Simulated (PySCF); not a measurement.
# CdH⁻ at other levels of theory

What do other methods print for CdH⁻?

Computed with PySCF 2.14.0. Level: method and basis as typed in the scripts.

4 further runs of the same task are left out: 1 for a known fault of the program, 3 that didn't finish.

## Step 1: Starting geometry

CdH⁻: 2 atoms, charge -1, spin multiplicity 1.

Bond lengths: Cd1–H2 1.638 Å.

## Step 2: Base script

The input, input.py:

```python
from pyscf import gto, dft

mol = gto.M(
    atom='Cd 0 0 0; H 0 0 1.638',
    basis='def2-svp',
    ecp={'Cd': 'def2-svp'},
    charge=-1,
    spin=0,
    symmetry=True,
    verbose=4,
)
mf = dft.RKS(mol, xc='pbe')
mf.kernel()
mf.dip_moment()
print('orbital energies (hartree):', mf.mo_energy[..., max(0, mol.nelec[1]-3):mol.nelec[0]+3].round(4))
```

Run with:

```sh
$ python input.py
```

The log of the run:

```text
PySCF version 2.14.0

[INPUT] verbose = 4
[INPUT] num. atoms = 2
[INPUT] num. electrons = 22
[INPUT] charge = -1
[INPUT] spin (= nelec alpha-beta = 2S) = 0
[INPUT] symmetry True subgroup None
[INPUT] Mole.unit = angstrom
[INPUT] Symbol           X                Y                Z      unit          X                Y                Z       unit  Magmom
[INPUT]  1 Cd     0.000000000000   0.000000000000   0.000000000000 AA    0.000000000000   0.000000000000   0.000000000000 Bohr   0.0
[INPUT]  2 H      0.000000000000   0.000000000000   1.638000000000 AA    0.000000000000   0.000000000000   3.095371392038 Bohr   0.0

nuclear repulsion = 6.46126020659341
point group symmetry = Coov
symmetry origin: [0.         0.         0.06317084]
symmetry axis x: [1. 0. 0.]
symmetry axis y: [0. 1. 0.]
symmetry axis z: [0. 0. 1.]
num. orbitals of irrep A1 = 14
num. orbitals of irrep E1x = 7
num. orbitals of irrep E1y = 7
num. orbitals of irrep E2x = 3
num. orbitals of irrep E2y = 3
num. orbitals of irrep E3x = 1
num. orbitals of irrep E3y = 1
number of shells = 14
number of NR pGTOs = 64
number of NR cGTOs = 36
basis = def2-svp
ecp = {'Cd': 'def2-svp'}

******** <class 'pyscf.dft.rks_symm.SymAdaptedRKS'> ********
method = SymAdaptedRKS
initial guess = minao
damping factor = 0
level_shift factor = 0
DIIS = <class 'pyscf.scf.diis.CDIIS'>
diis_start_cycle = 1
diis_space = 8
diis_damp = 0
SCF conv_tol = 1e-09
SCF conv_tol_grad = None
SCF max_cycles = 50
direct_scf = True
direct_scf_tol = 1e-13
XC library pyscf.dft.libxc version 7.0.0
    S. Lehtola, C. Steigemann, M. J.T. Oliveira, and M. A.L. Marques.,  SoftwareX 7, 1–5 (2018)
XC functionals = pbe
    J. P. Perdew, K. Burke, and M. Ernzerhof.,  Phys. Rev. Lett. 77, 3865 (1996)
    J. P. Perdew, K. Burke, and M. Ernzerhof.,  Phys. Rev. Lett. 78, 1396 (1997)
    J. P. Perdew, K. Burke, and M. Ernzerhof.,  Phys. Rev. Lett. 77, 3865 (1996)
    J. P. Perdew, K. Burke, and M. Ernzerhof.,  Phys. Rev. Lett. 78, 1396 (1997)
radial grids:
    Treutler-Ahlrichs [JCP 102, 346 (1995); DOI:10.1063/1.469408] (M4) radial grids

becke partition: Becke, JCP 88, 2547 (1988); DOI:10.1063/1.454033
pruning grids: <function nwchem_prune>
grids dens level: 3
symmetrized grids: True
atomic radii adjust function: <function treutler_atomic_radii_adjust>
small_rho_cutoff = 0
Freeze 0 electrons in irreps []
    22 free electrons in irreps A1 E1x E1y E2x E2y E3x E3y
Set gradient conv threshold to 3.16228e-05
Initial guess from minao.
tot grids = 32200
init E= -154.38004096472
HOMO (A1) = -0.701453641443963  LUMO (E1y) = -0.566014748377499  gap/eV = 3.68548
cycle= 1 E= -167.244374500827  delta_E= -12.9  |g|= 1.84  |ddm|= 4.53
HOMO (E2y) = 0.412097621244503  LUMO (E1y) = 0.426380031615183  gap/eV = 0.38864
cycle= 2 E= -154.103313917452  delta_E= 13.1  |g|= 6.42  |ddm|=   13
HOMO (A1) = 0.0600944166183028  LUMO (E1y) = 0.13050949746835  gap/eV = 1.91609
cycle= 3 E= -168.273508884058  delta_E= -14.2  |g|= 0.135  |ddm|= 11.8
HOMO (A1) = 0.100543753869836  LUMO (E1y) = 0.148720823188933  gap/eV = 1.31096
cycle= 4 E= -168.281779051882  delta_E= -0.00827  |g|= 0.0949  |ddm|= 0.965
HOMO (A1) = 0.0879314146887586  LUMO (E1y) = 0.140162871111517  gap/eV = 1.42129
cycle= 5 E= -168.283832419862  delta_E= -0.00205  |g|= 0.0263  |ddm|= 0.217
HOMO (A1) = 0.083463817544934  LUMO (E1y) = 0.136678175712308  gap/eV = 1.44804
cycle= 6 E= -168.284035072764  delta_E= -0.000203  |g|= 0.0042  |ddm|= 0.0731
HOMO (A1) = 0.0834815323629927  LUMO (E1y) = 0.136624174040377  gap/eV = 1.44608
cycle= 7 E= -168.28404025263  delta_E= -5.18e-06  |g|= 0.00138  |ddm|= 0.0139
HOMO (A1) = 0.0832515511212839  LUMO (E1y) = 0.136491964397048  gap/eV = 1.44875
cycle= 8 E= -168.284041212653  delta_E= -9.6e-07  |g|= 0.000143  |ddm|= 0.0046
HOMO (A1) = 0.0832360573701227  LUMO (E1y) = 0.136480740169021  gap/eV = 1.44886
cycle= 9 E= -168.284041218753  delta_E= -6.1e-09  |g|= 1.63e-05  |ddm|= 0.000337
HOMO (A1) = 0.0832351039090597  LUMO (E1y) = 0.136479602512873  gap/eV = 1.44886
cycle= 10 E= -168.284041218848  delta_E= -9.47e-11  |g|= 6.28e-07  |ddm|= 5.33e-05
HOMO (A1) = 0.0832352222441042  LUMO (E1y) = 0.136479750356274  gap/eV = 1.44886
Extra cycle  E= -168.284041218847  delta_E= 2.56e-13  |g|= 9.31e-07  |ddm|= 5.39e-06
converged SCF energy = -168.284041218847

WARN: System has nonzero charge -1; the dipole moment is origin-dependent.
Location of origin: [0. 0. 0.]

Dipole moment(X, Y, Z, Debye):  0.00000,  0.00000,  1.65444
orbital energies (hartree): [-0.2081 -0.0629  0.0832  0.1365  0.1365  0.235 ]
```

Wall time 1.1 s (1 thread, shared host).

It gives: E(SCF) = -168.284041 Eh, 10 cycles.

The bond length is a typed value, not an optimised one. The dipole of an ion depends on the origin.

(Part 1 of 3 ends here.)
